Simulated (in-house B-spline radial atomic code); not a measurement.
# Lr⁴⁸⁺: excited configurations

Aim: the energies of several excited configurations of Lr⁴⁸⁺ above a reference configuration, each from its own self-consistent run.

Method: Dirac-Hartree-Fock, average of configuration, Fermi nucleus, basis-set limit. Code: in-house B-spline radial atomic code version 1.

## Step 1: The system

```
element       : lawrencium (Z = 103)
charge        : +48
electrons     : 55
configuration : [Kr] 4d10 4f9
Hamiltonian   : Dirac-Coulomb
nucleus       : Fermi, rms radius 5.947 fm
```

The outer shells:

[Kr] 4d10 4f9
```
[Kr] core
4d [↑↓][↑↓][↑↓][↑↓][↑↓]
4f [↑↓][↑↓][↑ ][↑ ][↑ ][↑ ][↑ ]
```

The boxes draw the filling by Hund's rule, which heavy ions in jj coupling don't follow; these runs average over all states of the configuration.

The run's settings:

```ini
Z = 103
electrons = 55.0
configuration = [Kr] 4d10 4f9
hamiltonian = dirac
method = hf
spin_polarised = False
nucleus = fermi
rms_radius = 5.946506266393366
mass_number = 266
atomic_mass = 266.119874
speed_of_light = 137.035999084
```

From the earlier run of the reference: total energy -36269.397980 hartree. Levels, eight at most:

```
orbital  occupation  energy (eV)  <r> (bohr)
  3d5/2           6     -6974.64      0.1217
  4s1/2           2     -4121.89      0.2589
  4p1/2           2     -3912.41      0.2547
  4p3/2           4     -3419.95      0.2884
  4d3/2           4     -3094.54      0.2785
  4d5/2           6     -3005.01      0.2879
  4f5/2     3.85714     -2605.02      0.2631
  4f7/2     5.14286     -2578.72      0.2673
```

## Step 2: Run with [Kr] 4d9 4f9 8f1

Changes to the settings of step 1:

```diff
@@ -2,3 +2,3 @@
 electrons = 55.0
-configuration = [Kr] 4d10 4f9
+configuration = [Kr] 4d9 4f9 8f1
 hamiltonian = dirac
```

Main fields of the result record, rounded:

```text
{
  "status": "converged",
  "scf [iteration, energy, orbital gradient]": [
    [1, -36005.9197959, 7.61],
    [2, -36168.3056745, 1.93],
    [3, -36176.8461992, 0.727],
    [4, -36178.107294, 0.275],
    [5, -36178.3069034, 0.0654],
    [6, -36178.3198737, 0.00169],
    [7, -36178.3198805, 1.74e-05],
    [8, -36178.3198805, 3.85e-07]
  ],
  "energy [hartree]": {"total": -36178.3198805, "kinetic": 47973.4908768, "nuclear": -92198.0558296, "coulomb": 8525.09633781, "exact_exchange": -478.851265432},
  "breit [hartree]": {"gaunt": 62.65809, "retardation": -6.431442, "frequency_dependence": -1.727955},
  "qed [hartree]": {"self_energy": 56.41217, "uehling": -17.04741, "wichmann_kroll": 1.016552},
  "recoil [hartree]": 0.04049862,
  "total_with_corrections [hartree]": -36083.3993794,
  "orbitals [hartree, bohr; first row names the columns]": [
    ["name", "occ", "eps", "<r>"],
    ["1s1/2", 2.0, -5746.7755, 0.011431],
    ["2s1/2", 2.0, -1194.4173, 0.047009],
    ["2p1/2", 2.0, -1158.6446, 0.037371],
    ["2p3/2", 4.0, -907.17857, 0.04917],
    ["3s1/2", 2.0, -372.33056, 0.12277],
    ["3p1/2", 2.0, -355.96798, 0.11449],
    ["3p3/2", 4.0, -295.24568, 0.13506],
    ["3d3/2", 4.0, -270.34832, 0.11587],
    ["3d5/2", 6.0, -259.00517, 0.12173],
    ["4s1/2", 2.0, -153.60542, 0.25819],
    ["4p1/2", 2.0, -145.88565, 0.25395],
    ["4p3/2", 4.0, -127.65823, 0.28739],
    ["4d3/2", 3.6, -115.84118, 0.27711],
    ["4d5/2", 5.4, -112.51985, 0.28633],
    ["4f5/2", 3.8571, -97.877863, 0.26144],
    ["4f7/2", 5.1429, -96.89893, 0.26557],
    ["8f5/2", 0.42857, -20.609984, 1.6619],
    ["8f7/2", 0.57143, -20.531036, 1.6689]
  ],
  "sum_r [bohr^k]": {"-1": 895.5145, "1": 11.35464, "2": 5.67412},
  "energy_minus_base [hartree]": 91.0780995,
  "energy_minus_base_with_corrections [hartree]": 90.9711579
}
```

Wall time 0.8 s (1 thread, shared host).

energy_minus_base is the energy less that of the reference run.

## Step 3: [Kr] 4d9 4f9 8d1

Changes to the settings of step 2:

```diff
@@ -2,3 +2,3 @@
 electrons = 55.0
-configuration = [Kr] 4d9 4f9 8f1
+configuration = [Kr] 4d9 4f9 8d1
 hamiltonian = dirac
```

Main fields:

```text
{
  "status": "converged",
  "scf [iteration, energy, orbital gradient]": [
    [1, -36007.3333905, 7.65],
    [2, -36169.2749, 1.98],
    [3, -36178.1976393, 0.74],
    [4, -36179.5011577, 0.277],
    [5, -36179.7034977, 0.0678],
    [6, -36179.7173337, 0.00173],
    [7, -36179.7173411, 1.64e-05],
    [8, -36179.7173411, 3.42e-07]
  ],
  "energy [hartree]": {"total": -36179.7173411, "kinetic": 47975.2164082, "nuclear": -92201.7829685, "coulomb": 8525.6985968, "exact_exchange": -478.849377648},
  "breit [hartree]": {"gaunt": 62.66458, "retardation": -6.432414, "frequency_dependence": -1.728029},
  "qed [hartree]": {"self_energy": 56.41245, "uehling": -17.04737, "wichmann_kroll": 1.016549},
  "recoil [hartree]": 0.04050034,
  "total_with_corrections [hartree]": -36084.7910664,
  "orbitals [hartree, bohr; first row names the columns]": [
    ["name", "occ", "eps", "<r>"],
    ["1s1/2", 2.0, -5746.7388, 0.011431],
    ["2s1/2", 2.0, -1194.3912, 0.047009],
    ["2p1/2", 2.0, -1158.6153, 0.037372],
    ["2p3/2", 4.0, -907.1538, 0.04917],
    ["3s1/2", 2.0, -372.32381, 0.12277],
    ["3p1/2", 2.0, -355.95978, 0.11449],
    ["3p3/2", 4.0, -295.23916, 0.13507],
    ["3d3/2", 4.0, -270.33987, 0.11587],
    ["3d5/2", 6.0, -258.9976, 0.12173],
    ["4s1/2", 2.0, -153.59855, 0.25818],
    ["4p1/2", 2.0, -145.87893, 0.25394],
    ["4p3/2", 4.0, -127.6501, 0.28738],
    ["4d3/2", 3.6, -115.83412, 0.2771],
    ["4d5/2", 5.4, -112.51261, 0.28631],
    ["4f5/2", 3.8571, -97.871089, 0.26143],
    ["4f7/2", 5.1429, -96.892059, 0.26557],
    ["8d3/2", 0.4, -22.112104, 1.606],
    ["8d5/2", 0.6, -21.862392, 1.6249]
  ],
  "sum_r [bohr^k]": {"-1": 895.5507, "1": 11.30592, "2": 5.475858},
  "energy_minus_base [hartree]": 89.6806389,
  "energy_minus_base_with_corrections [hartree]": 89.5794708
}
```

Wall time 0.79 s (1 thread, shared host).

## Step 4: Run with [Kr] 4d10 4f8 6s1

Changes to the settings of step 3:

```diff
@@ -2,3 +2,3 @@
 electrons = 55.0
-configuration = [Kr] 4d9 4f9 8d1
+configuration = [Kr] 4d10 4f8 6s1
 hamiltonian = dirac
```

Main fields:

```text
{
  "status": "converged",
  "scf [iteration, energy, orbital gradient]": [
    [1, -36057.8629146, 7.26],
    [2, -36214.7466876, 1.81],
    [3, -36222.8464521, 0.698],
    [4, -36224.0477995, 0.27],
    [5, -36224.239218, 0.0597],
    [6, -36224.2514545, 0.00145],
    [7, -36224.2514587, 9.32e-06],
    [8, -36224.2514587, 2.57e-07]
  ],
  "energy [hartree]": {"total": -36224.2514587, "kinetic": 48036.2658824, "nuclear": -92346.3510193, "coulomb": 8566.92157895, "exact_exchange": -481.087900717},
  "breit [hartree]": {"gaunt": 62.79357, "retardation": -6.450228, "frequency_dependence": -1.727975},
  "qed [hartree]": {"self_energy": 56.46205, "uehling": -17.06167, "wichmann_kroll": 1.017331},
  "recoil [hartree]": 0.04058062,
  "total_with_corrections [hartree]": -36129.1778016,
  "orbitals [hartree, bohr; first row names the columns]": [
    ["name", "occ", "eps", "<r>"],
    ["1s1/2", 2.0, -5745.4807, 0.011431],
    ["2s1/2", 2.0, -1193.3513, 0.047015],
    ["2p1/2", 2.0, -1157.5072, 0.037378],
    ["2p3/2", 4.0, -906.12511, 0.049181],
    ["3s1/2", 2.0, -371.66955, 0.12279],
    ["3p1/2", 2.0, -355.26068, 0.11452],
    ["3p3/2", 4.0, -294.58239, 0.1351],
    ["3d3/2", 4.0, -269.63498, 0.11579],
    ["3d5/2", 6.0, -258.31067, 0.12163],
    ["4s1/2", 2.0, -153.04881, 0.25811],
    ["4p1/2", 2.0, -145.33697, 0.25393],
    ["4p3/2", 4.0, -127.09644, 0.28734],
    ["4d3/2", 4.0, -115.14858, 0.27725],
    ["4d5/2", 6.0, -111.82359, 0.2865],
    ["4f5/2", 3.4286, -97.316049, 0.26135],
    ["4f7/2", 4.5714, -96.334824, 0.26549],
    ["6s1/2", 1.0, -49.9089, 0.74185]
  ],
  "sum_r [bohr^k]": {"-1": 896.9546, "1": 10.44931, "2": 3.172975},
  "energy_minus_base [hartree]": 45.1465214,
  "energy_minus_base_with_corrections [hartree]": 45.1927357
}
```

Run time: 0.65 s. Hardware: 1 thread, shared host.

## Step 5: [Kr] 4d9 4f9 8g1

Changes to the settings of step 4:

```diff
@@ -2,3 +2,3 @@
 electrons = 55.0
-configuration = [Kr] 4d10 4f8 6s1
+configuration = [Kr] 4d9 4f9 8g1
 hamiltonian = dirac
```

Main fields:

```text
{
  "status": "converged",
  "scf [iteration, energy, orbital gradient]": [
    [1, -36004.556648, 7.61],
    [2, -36166.9036963, 1.94],
    [3, -36175.6855534, 0.727],
    [4, -36176.974641, 0.273],
    [5, -36177.1764652, 0.0662],
    [6, -36177.189967, 0.00174],
    [7, -36177.1899744, 1.73e-05],
    [8, -36177.1899744, 3.89e-07]
  ],
  "energy [hartree]": {"total": -36177.1899744, "kinetic": 47972.3518372, "nuclear": -92195.2804811, "coulomb": 8524.58650497, "exact_exchange": -478.847835451},
  "breit [hartree]": {"gaunt": 62.65465, "retardation": -6.43069, "frequency_dependence": -1.727997},
  "qed [hartree]": {"self_energy": 56.41247, "uehling": -17.04748, "wichmann_kroll": 1.016556},
  "recoil [hartree]": 0.04050582,
  "total_with_corrections [hartree]": -36082.271967,
  "orbitals [hartree, bohr; first row names the columns]": [
    ["name", "occ", "eps", "<r>"],
    ["1s1/2", 2.0, -5746.8034, 0.011431],
    ["2s1/2", 2.0, -1194.4468, 0.047009],
    ["2p1/2", 2.0, -1158.6738, 0.037371],
    ["2p3/2", 4.0, -907.20789, 0.04917],
    ["3s1/2", 2.0, -372.34781, 0.12276],
    ["3p1/2", 2.0, -355.98679, 0.11448],
    ["3p3/2", 4.0, -295.25938, 0.13506],
    ["3d3/2", 4.0, -270.36643, 0.11587],
    ["3d5/2", 6.0, -259.02207, 0.12173],
    ["4s1/2", 2.0, -153.60167, 0.25818],
    ["4p1/2", 2.0, -145.88252, 0.25394],
    ["4p3/2", 4.0, -127.65364, 0.28738],
    ["4d3/2", 3.6, -115.83776, 0.2771],
    ["4d5/2", 5.4, -112.5161, 0.28632],
    ["4f5/2", 3.8571, -97.875866, 0.26142],
    ["4f7/2", 5.1429, -96.89657, 0.26556],
    ["8g7/2", 0.44444, -19.450402, 1.6788],
    ["8g9/2", 0.55556, -19.422419, 1.6819]
  ],
  "sum_r [bohr^k]": {"-1": 895.4876, "1": 11.36888, "2": 5.748935},
  "energy_minus_base [hartree]": 92.2080056,
  "energy_minus_base_with_corrections [hartree]": 92.0985703
}
```

It took 0.92 s on 1 thread, shared host.

## Step 6: Run with [Kr] 4d9 4f9 5p1

Changes to the settings of step 5:

```diff
@@ -2,3 +2,3 @@
 electrons = 55.0
-configuration = [Kr] 4d9 4f9 8g1
+configuration = [Kr] 4d9 4f9 5p1
 hamiltonian = dirac
```

Main fields:

```text
{
  "status": "converged",
  "scf [iteration, energy, orbital gradient]": [
    [1, -36058.7477973, 7.59],
    [2, -36218.3585988, 1.96],
    [3, -36227.6608403, 0.743],
    [4, -36228.9983256, 0.282],
    [5, -36229.2012874, 0.0668],
    [6, -36229.2158933, 0.00194],
    [7, -36229.2159011, 1.52e-05],
    [8, -36229.2159011, 4.28e-07]
  ],
  "energy [hartree]": {"total": -36229.2159011, "kinetic": 48034.8179687, "nuclear": -92385.8733561, "coulomb": 8601.52784916, "exact_exchange": -479.688362934},
  "breit [hartree]": {"gaunt": 62.76261, "retardation": -6.447053, "frequency_dependence": -1.732687},
  "qed [hartree]": {"self_energy": 56.42685, "uehling": -17.04925, "wichmann_kroll": 1.016704},
  "recoil [hartree]": 0.04052004,
  "total_with_corrections [hartree]": -36134.1982031,
  "orbitals [hartree, bohr; first row names the columns]": [
    ["name", "occ", "eps", "<r>"],
    ["1s1/2", 2.0, -5745.0091, 0.011431],
    ["2s1/2", 2.0, -1192.8179, 0.047012],
    ["2p1/2", 2.0, -1157.018, 0.037374],
    ["2p3/2", 4.0, -905.59253, 0.049173],
    ["3s1/2", 2.0, -370.88718, 0.12279],
    ["3p1/2", 2.0, -354.51831, 0.1145],
    ["3p3/2", 4.0, -293.82094, 0.13509],
    ["3d3/2", 4.0, -268.88974, 0.1159],
    ["3d5/2", 6.0, -257.55476, 0.12177],
    ["4s1/2", 2.0, -152.32039, 0.25833],
    ["4p1/2", 2.0, -144.6029, 0.25411],
    ["4p3/2", 4.0, -126.40828, 0.28769],
    ["4d3/2", 3.6, -114.56373, 0.2775],
    ["4d5/2", 5.4, -111.25103, 0.28674],
    ["4f5/2", 3.8571, -96.579494, 0.26192],
    ["4f7/2", 5.1429, -95.603788, 0.26606],
    ["5p1/2", 0.33333, -75.953597, 0.47196],
    ["5p3/2", 0.66667, -69.230817, 0.51961]
  ],
  "sum_r [bohr^k]": {"-1": 897.338, "1": 10.20282, "2": 2.838999},
  "energy_minus_base [hartree]": 40.1820789,
  "energy_minus_base_with_corrections [hartree]": 40.1723341
}
```

Wall time 0.72 s (1 thread, shared host).

## Step 7: Energies above the reference

| net move | configuration | energy above the reference (eV) | with Breit, QED, recoil (eV) | largest <r> (bohr) |
| --- | --- | --- | --- | --- |
| 4d → 5p | [Kr] 4d9 4f9 5p1 | 1093.41 | 1093.14 | 0.520 |
| 4f → 6s | [Kr] 4d10 4f8 6s1 | 1228.50 | 1229.76 | 0.742 |
| 4d → 8d | [Kr] 4d9 4f9 8d1 | 2440.33 | 2437.58 | 1.62 |
| 4d → 8f | [Kr] 4d9 4f9 8f1 | 2478.36 | 2475.45 | 1.67 |
| 4d → 8g | [Kr] 4d9 4f9 8g1 | 2509.11 | 2506.13 | 1.68 |

Quantum defects of the promoted electron, δ = n − ζ/√(−2ε) with ζ = 49 and ε its orbital energy in hartree:

| promotion | δ |
| --- | --- |
| 4d → 5p | 0.902 |
| 4f → 6s | 1.096 |
| 4d → 8d | 0.607 |
| 4d → 8f | 0.360 |
| 4d → 8g | 0.141 |

What this shows: The lowest of them is 4d → 5p at 1093.41 eV and the highest 4d → 8g at 2509.11 eV. Two partly filled shells share a symmetry and can mix in the average, which may lower the energy, for: 4d → 8d; 4d → 8f. These are averages over configurations, without correlation, not spectroscopic levels.
